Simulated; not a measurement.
Crystal: NiRh.

```
Rh Ni
1.0
     1.31413    0.75871    4.11171
    -1.31413    0.75871    4.11171
     0.00000   -1.51742    4.11171
Rh Ni
1 1
Direct
  0.50000 0.50000 0.50000
  0.00000 0.00000 0.00000
```

The cell comes from a database or a generator and needn't be the stable form of this composition.

| Item | Value |
| --- | --- |
| Program | unnamed code |
| Task | relaxation of cell and atoms |
| Functional | r2SCAN |
| Potentials or basis | built-in PAW |
| Cutoff | 500 eV (not typed: the program's choice for these potentials) |
| k mesh | 12 × 12 × 12 |
| Occupations | fermi-dirac, width 0.05 eV |
| Spin | collinear spin, ferromagnetic start |
| Starting moments | [0.6, 1.0] μB |

At the start: volume 12.30 Å³/atom.

Task: Where does the relaxation end?

Result: It ends after 5 steps and the volume is 12.50 Å³/atom (+1.6 %); space group R-3m (No. 166, to 0.05 Å); moment 1.69 μB per cell.

Step by step:
```csv
step,energy change (eV),largest force (eV/Å),volume (Å³)
1,0.0000,0.0000,24.60
2,-0.0100,0.0000,24.97
3,-0.0105,0.0000,25.00
4,-0.0105,0.0000,25.00
5,-0.0108,0.0000,25.00
```

Final structure:
```
Rh Ni
1.0
     1.31306    0.75810    4.18601
    -1.31306    0.75810    4.18601
     0.00000   -1.51619    4.18601
Rh Ni
1 1
Cartesian
  0.0000 0.0000 6.2790
  0.0000 0.0000 0.0000
```

Caveat: the magnetic or orbital state may not be the lowest; the plane-wave basis is chosen anew once the cell has moved, so the energies of steps on either side of that aren't comparable; the PAW data sets come from PBE, with cores solved anew for the run's functional, which leaves a small shift of forces and pressure.

Cost: the r2SCAN cell relaxation behind this (2 atoms in its input) took 61 s on 2 threads of Intel Xeon 6975P-C (Granite Rapids), with a peak memory of 0.63 GiB. The command was `dft run input.yaml --threads 2 --pin off --max-ram 5632MiB --backend cpu --events-out ev --progress --plain --runs-dir out`. The host was shared, and the program was a development build.
